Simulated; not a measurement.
# W(NH)2Cl2 (Cl₂H₂N₂W): a short trajectory

Aim: follow W(NH)2Cl2 (Cl₂H₂N₂W) for 15 steps with a Langevin thermostat (500 K) and see how far bonds stretch and how energy moves between motion and potential.

Method: BLYP/def2-SVP with D4 dispersion; program: unnamed code, Gaussian basis.

### 1 The geometry

The geometry comes from an earlier relaxation with PBE-D4/def2-SVP; it is a stationary point, not always the lowest conformer. W takes the def2 core potential; no spin-orbit term is included.

7 atoms, charge 0, spin multiplicity 1.

Atoms are counted from 1 here; the program's logs count them from 0.

Bond lengths: W1–N2 1.757 Å, W1–N4 1.757 Å, W1–Cl6 2.304 Å, W1–Cl7 2.304 Å, N2–H3 1.025 Å, N4–H5 1.025 Å. Angles: N2–W1–N4 109.6°, N2–W1–Cl6 107.3°, N2–W1–Cl7 107.3°, N4–W1–Cl6 107.3°, N4–W1–Cl7 107.3°, Cl6–W1–Cl7 117.8°, W1–N2–H3 154.5°, W1–N4–H5 154.6°.

### 2 Dynamics

in.yaml

```yaml
crystal:
  periodic: [false, false, false]
  atoms:
    - {symbol: W, position_ang: [-0.403876, 0.006368, -0.283823]}
    - {symbol: N, position_ang: [-0.401321, -0.015503, 1.472662]}
    - {symbol: H, position_ang: [0.040606, -0.029966, 2.397230]}
    - {symbol: N, position_ang: [1.249856, 0.002379, -0.876117]}
    - {symbol: H, position_ang: [2.269553, -0.005765, -0.773769]}
    - {symbol: Cl, position_ang: [-1.364369, 1.994201, -0.943735]}
    - {symbol: Cl, position_ang: [-1.390449, -1.951714, -0.992459]}
basis:
  gaussian: {orbitals: def2-SVP}
hamiltonian: {xc: {name: BLYP}, dispersion: d4}
md: {timestep: 1 fs, n_steps: 15, ensemble: nvt_langevin, temperature: 500, initial_velocities: maxwell_boltzmann, friction: 0.01, seed: 949}
scf: {omitted_lower_state_checks: [starts]}
```

The run is started by

```sh
> dft run in.yaml --threads 4 --pin off --events-out ev --progress --plain --max-ram 3916MiB
```

Output:

```text
Functional definition: BLYP
  name "BLYP"
  cite "Becke, Phys. Rev. A 38, 3098 (1988) doi:10.1103/PhysRevA.38.3098"
  cite "Lee, Yang & Parr, Phys. Rev. B 37, 785 (1988) doi:10.1103/PhysRevB.37.785"
  parameter beta = 0.0042
  parameter a = 0.04918
  parameter b = 0.132
  parameter c = 0.2533
  parameter d = 0.349
  exchange = b88_x(beta = beta)
  correlation = lyp_c(a = a, b = b, c = c, d = d)
these checks for a lower state are left out or cut short: starts
1157 factors; their error is unknown
mean field evaluation 1: about -29852.6577 eV, gradient 1.1e2 eV
mean field evaluation 2: about -29585.1026 eV, gradient 2.9e2 eV
mean field evaluation 4: about -29871.2392 eV, gradient 4.7e1 eV
mean field evaluation 8: about -29876.8987 eV, gradient 7.0e-1 eV
mean field evaluation 16: about -29876.8235 eV, gradient 1.7e-3 eV
mean field -29876.82349058 eV, -1097.9530120406 hartree, gradient 3.3e-5 eV, S^2 0.000000; 0 other end points of the search recorded, 0 dependent functions left out
the calculation of the forces begins
reference -29876.82389683 eV, -1097.9530269701 hartree; 32, 32 occupied and 74, 74 virtual orbitals, 1157 factors
md step     0: t =     0.00 fs  T =   428.6 K  F+E_penalty+E_count = -29877.32881574 eV  E_kin = 0.387780 eV  (31 SCF iters)
these checks for a lower state are left out or cut short: starts, cluster_reference, orbital_swaps, neighbouring_geometries, increment
1157 factors; their error is unknown
mean field -29876.81280219 eV, -1097.9526192495 hartree, gradient 2.0e-5 eV, S^2 0.000000; 0 other end points of the search recorded, 0 dependent functions left out
the calculation of the forces begins
reference -29876.81320880 eV, -1097.9526341922 hartree; 32, 32 occupied and 74, 74 virtual orbitals, 1157 factors
md step     1: t =     1.00 fs  T =   379.9 K  F+E_penalty+E_count = -29877.31567425 eV  E_kin = 0.343783 eV  (33 SCF iters, 23 dispersion substeps)
these checks for a lower state are left out or cut short: starts, cluster_reference, orbital_swaps, neighbouring_geometries, increment
1157 factors; their error is unknown
mean field evaluation 32: about -29876.7893 eV, gradient 5.9e-5 eV
mean field -29876.78926270 eV, -1097.9517541891 hartree, gradient 1.5e-5 eV, S^2 0.000000; 0 other end points of the search recorded, 0 dependent functions left out
the calculation of the forces begins
reference -29876.78966950 eV, -1097.9517691389 hartree; 32, 32 occupied and 74, 74 virtual orbitals, 1157 factors
md step     2: t =     2.00 fs  T =   353.6 K  F+E_penalty+E_count = -29877.28998509 eV  E_kin = 0.319911 eV  (35 SCF iters, 23 dispersion substeps)
these checks for a lower state are left out or cut short: starts, cluster_reference, orbital_swaps, neighbouring_geometries, increment
1157 factors; their error is unknown
mean field -29876.78482539 eV, -1097.9515911211 hartree, gradient 1.9e-5 eV, S^2 0.000000; 0 other end points of the search recorded, 0 dependent functions left out
the calculation of the forces begins
reference -29876.78523236 eV, -1097.9516060767 hartree; 32, 32 occupied and 74, 74 virtual orbitals, 1157 factors
md step     3: t =     3.00 fs  T =   351.9 K  F+E_penalty+E_count = -29877.28389130 eV  E_kin = 0.318437 eV  (35 SCF iters, 23 dispersion substeps)
these checks for a lower state are left out or cut short: starts, cluster_reference, orbital_swaps, neighbouring_geometries, increment
1157 factors; their error is unknown
mean field -29876.79767743 eV, -1097.9520634247 hartree, gradient 1.9e-5 eV, S^2 0.000000; 0 other end points of the search recorded, 0 dependent functions left out
the calculation of the forces begins
reference -29876.79808455 eV, -1097.9520783861 hartree; 32, 32 occupied and 74, 74 virtual orbitals, 1157 factors
md step     4: t =     4.00 fs  T =   394.0 K  F+E_penalty+E_count = -29877.29559586 eV  E_kin = 0.356459 eV  (34 SCF iters, 23 dispersion substeps)
these checks for a lower state are left out or cut short: starts, cluster_reference, orbital_swaps, neighbouring_geometries, increment
1157 factors; their error is unknown
mean field -29876.80077117 eV, -1097.9521771176 hartree, gradient 1.8e-5 eV, S^2 0.000000; 0 other end points of the search recorded, 0 dependent functions left out
the calculation of the forces begins
reference -29876.80117839 eV, -1097.9521920827 hartree; 32, 32 occupied and 74, 74 virtual orbitals, 1157 factors
md step     5: t =     5.00 fs  T =   392.9 K  F+E_penalty+E_count = -29877.29784332 eV  E_kin = 0.355527 eV  (35 SCF iters, 23 dispersion substeps)
these checks for a lower state are left out or cut short: starts, cluster_reference, orbital_swaps, neighbouring_geometries, increment
1157 factors; their error is unknown
mean field -29876.77250148 eV, -1097.9511382257 hartree, gradient 1.9e-5 eV, S^2 0.000000; 0 other end points of the search recorded, 0 dependent functions left out
the calculation of the forces begins
reference -29876.77290869 eV, -1097.9511531904 hartree; 32, 32 occupied and 74, 74 virtual orbitals, 1157 factors
md step     6: t =     6.00 fs  T =   386.0 K  F+E_penalty+E_count = -29877.26882659 eV  E_kin = 0.349264 eV  (35 SCF iters, 23 dispersion substeps)
these checks for a lower state are left out or cut short: starts, cluster_reference, orbital_swaps, neighbouring_geometries, increment
1157 factors; their error is unknown
mean field evaluation 64: about -29876.8090 eV, gradient 7.3e0 eV
mean field -29876.73688897 eV, -1097.9498294900 hartree, gradient 2.1e-5 eV, S^2 0.000000; 0 other end points of the search recorded, 0 dependent functions left out
the calculation of the forces begins
reference -29876.73729612 eV, -1097.9498444524 hartree; 32, 32 occupied and 74, 74 virtual orbitals, 1157 factors
md step     7: t =     7.00 fs  T =   348.1 K  F+E_penalty+E_count = -29877.23206652 eV  E_kin = 0.314964 eV  (35 SCF iters, 23 dispersion substeps)
these checks for a lower state are left out or cut short: starts, cluster_reference, orbital_swaps, neighbouring_geometries, increment
1157 factors; their error is unknown
mean field -29876.72923081 eV, -1097.9495480580 hartree, gradient 2.1e-5 eV, S^2 0.000000; 0 other end points of the search recorded, 0 dependent functions left out
the calculation of the forces begins
reference -29876.72963797 eV, -1097.9495630206 hartree; 32, 32 occupied and 74, 74 virtual orbitals, 1157 factors
md step     8: t =     8.00 fs  T =   344.6 K  F+E_penalty+E_count = -29877.22258660 eV  E_kin = 0.311822 eV  (34 SCF iters, 23 dispersion substeps)
these checks for a lower state are left out or cut short: starts, cluster_reference, orbital_swaps, neighbouring_geometries, increment
1157 factors; their error is unknown
mean field -29876.73166360 eV, -1097.9496374612 hartree, gradient 2.2e-5 eV, S^2 0.000000; 0 other end points of the search recorded, 0 dependent functions left out
the calculation of the forces begins
reference -29876.73207078 eV, -1097.9496524250 hartree; 32, 32 occupied and 74, 74 virtual orbitals, 1157 factors
md step     9: t =     9.00 fs  T =   385.0 K  F+E_penalty+E_count = -29877.22269512 eV  E_kin = 0.348364 eV  (34 SCF iters, 23 dispersion substeps)
these checks for a lower state are left out or cut short: starts, cluster_reference, orbital_swaps, neighbouring_geometries, increment
1157 factors; their error is unknown
mean field -29876.71486124 eV, -1097.9490199857 hartree, gradient 2.4e-5 eV, S^2 0.000000; 0 other end points of the search recorded, 0 dependent functions left out
the calculation of the forces begins
reference -29876.71526838 eV, -1097.9490349481 hartree; 32, 32 occupied and 74, 74 virtual orbitals, 1157 factors
md step    10: t =    10.00 fs  T =   345.0 K  F+E_penalty+E_count = -29877.20359160 eV  E_kin = 0.312128 eV  (34 SCF iters, 23 dispersion substeps)
these checks for a lower state are left out or cut short: starts, cluster_reference, orbital_swaps, neighbouring_geometries, increment
1157 factors; their error is unknown
mean field evaluation 96: about -29876.6874 eV, gradient 1.3e-3 eV
mean field -29876.68744957 eV, -1097.9480126254 hartree, gradient 2.4e-5 eV, S^2 0.000000; 0 other end points of the search recorded, 0 dependent functions left out
the calculation of the forces begins
reference -29876.68785664 eV, -1097.9480275850 hartree; 32, 32 occupied and 74, 74 virtual orbitals, 1157 factors
md step    11: t =    11.00 fs  T =   281.7 K  F+E_penalty+E_count = -29877.17441734 eV  E_kin = 0.254867 eV  (35 SCF iters, 23 dispersion substeps)
these checks for a lower state are left out or cut short: starts, cluster_reference, orbital_swaps, neighbouring_geometries, increment
1157 factors; their error is unknown
mean field -29876.67190313 eV, -1097.9474413044 hartree, gradient 2.3e-5 eV, S^2 0.000000; 0 other end points of the search recorded, 0 dependent functions left out
the calculation of the forces begins
reference -29876.67231016 eV, -1097.9474562624 hartree; 32, 32 occupied and 74, 74 virtual orbitals, 1157 factors
md step    12: t =    12.00 fs  T =   252.4 K  F+E_penalty+E_count = -29877.15769667 eV  E_kin = 0.228337 eV  (35 SCF iters, 23 dispersion substeps)
these checks for a lower state are left out or cut short: starts, cluster_reference, orbital_swaps, neighbouring_geometries, increment
1157 factors; their error is unknown
mean field -29876.67420378 eV, -1097.9475258519 hartree, gradient 2.3e-5 eV, S^2 0.000000; 0 other end points of the search recorded, 0 dependent functions left out
the calculation of the forces begins
reference -29876.67461078 eV, -1097.9475408088 hartree; 32, 32 occupied and 74, 74 virtual orbitals, 1157 factors
md step    13: t =    13.00 fs  T =   228.6 K  F+E_penalty+E_count = -29877.15941295 eV  E_kin = 0.206797 eV  (34 SCF iters, 23 dispersion substeps)
these checks for a lower state are left out or cut short: starts, cluster_reference, orbital_swaps, neighbouring_geometries, increment
1157 factors; their error is unknown
mean field -29876.68259273 eV, -1097.9478341401 hartree, gradient 2.2e-5 eV, S^2 0.000000; 0 other end points of the search recorded, 0 dependent functions left out
the calculation of the forces begins
reference -29876.68299968 eV, -1097.9478490953 hartree; 32, 32 occupied and 74, 74 virtual orbitals, 1157 factors
md step    14: t =    14.00 fs  T =   231.7 K  F+E_penalty+E_count = -29877.16775235 eV  E_kin = 0.209616 eV  (34 SCF iters, 23 dispersion substeps)
these checks for a lower state are left out or cut short: starts, cluster_reference, orbital_swaps, neighbouring_geometries, increment
1157 factors; their error is unknown
mean field -29876.68151049 eV, -1097.9477943683 hartree, gradient 2.1e-5 eV, S^2 0.000000; 0 other end points of the search recorded, 0 dependent functions left out
the calculation of the forces begins
reference -29876.68191735 eV, -1097.9478093204 hartree; 32, 32 occupied and 74, 74 virtual orbitals, 1157 factors
these checks for a lower state are left out or cut short: starts
1157 factors; their error is unknown
mean field evaluation 128: about -29876.6815 eV, gradient 2.4e-5 eV
mean field -29876.68151049 eV, -1097.9477943683 hartree, gradient 2.4e-5 eV, S^2 0.000000; 0 other end points of the search recorded, 0 dependent functions left out
the calculation of the forces begins
reference -29876.68191735 eV, -1097.9478093204 hartree; 32, 32 occupied and 74, 74 virtual orbitals, 1157 factors
md step    15: t =    15.00 fs  T =   258.6 K  F+E_penalty+E_count = -29877.16686419 eV  E_kin = 0.233981 eV  (14 SCF iters, 23 dispersion substeps)
Total energy: -29877.16727106 eV, -1097.9656457401 hartree
Atom 0 at    -0.408586    -0.001710    -0.295943 Å, force     1.273633     1.187316     1.935504 eV/Å
Atom 1 at    -0.351800     0.008992     1.517847 Å, force    -0.670152     0.011581    -2.658962 eV/Å
Atom 2 at     0.022247     0.066628     2.459603 Å, force     0.313216    -0.041673     0.322818 eV/Å
Atom 3 at     1.277252    -0.024858    -0.902816 Å, force    -1.487464    -0.157828     0.092138 eV/Å
Atom 4 at     2.290176    -0.124511    -0.810814 Å, force     0.150228     0.078011     0.092991 eV/Å
Atom 5 at    -1.350256     2.124696    -0.955359 Å, force     0.423503    -1.149384     0.273019 eV/Å
Atom 6 at    -1.420761    -1.991528    -0.916681 Å, force    -0.002964     0.071976    -0.057508 eV/Å
Dipole moment:     0.441924    -0.104130     0.308738 e Å
Checks for a lower state left out: starts
```

Run time: 22 s. Hardware: 4 threads of Arm Neoverse V2, shared host.

### 3 The trajectory

Step by step, with energies from the first frame:

```
time (fs)  T (K)  potential (meV)  W1–Cl6 (Å)
      0.0    429              0.0       2.304
      1.0    380             13.1       2.312
      2.0    354             38.8       2.321
      3.0    352             44.9       2.329
      4.0    394             33.2       2.337
      5.0    393             31.0       2.344
      6.0    386             60.0       2.352
      7.0    348             96.7       2.360
      8.0    345            106.2       2.367
      9.0    385            106.1       2.375
     10.0    345            125.2       2.383
     11.0    282            154.4       2.391
     12.0    252            171.1       2.397
     13.0    229            169.4       2.404
     14.0    232            161.1       2.411
     15.0    259            162.0       2.417
```

Positions (Å) and forces (eV/Å) at 15.0 fs:

```xyz
7

W    -0.409   -0.002   -0.296    1.274    1.187    1.936
N    -0.352    0.009    1.518   -0.670    0.012   -2.659
H     0.022    0.067    2.460    0.313   -0.042    0.323
N     1.277   -0.025   -0.903   -1.487   -0.158    0.092
H     2.290   -0.125   -0.811    0.150    0.078    0.093
Cl   -1.350    2.125   -0.955    0.424   -1.149    0.273
Cl   -1.421   -1.992   -0.917   -0.003    0.072   -0.058
```

### 4 What came out

| quantity | value |
| --- | --- |
| length | 15 steps of 1.0 fs |
| temperature, first and last frame | 429, 259 K |
| temperature, second half | mean 291 K, from 229 to 385 K |
| swing of the potential | 171 meV |
| range of W1–Cl6 | 2.304 to 2.417 Å |

What this shows: The temperature starts at 429 K and ranges from 229 to 429 K; in so small a system it swings widely. The first value differs from the one set because the log counts other degrees of freedom than the draw of velocities did. W1–Cl6 swings most, by 0.11 Å; no bond breaks. A run of 15 fs gives no averages.
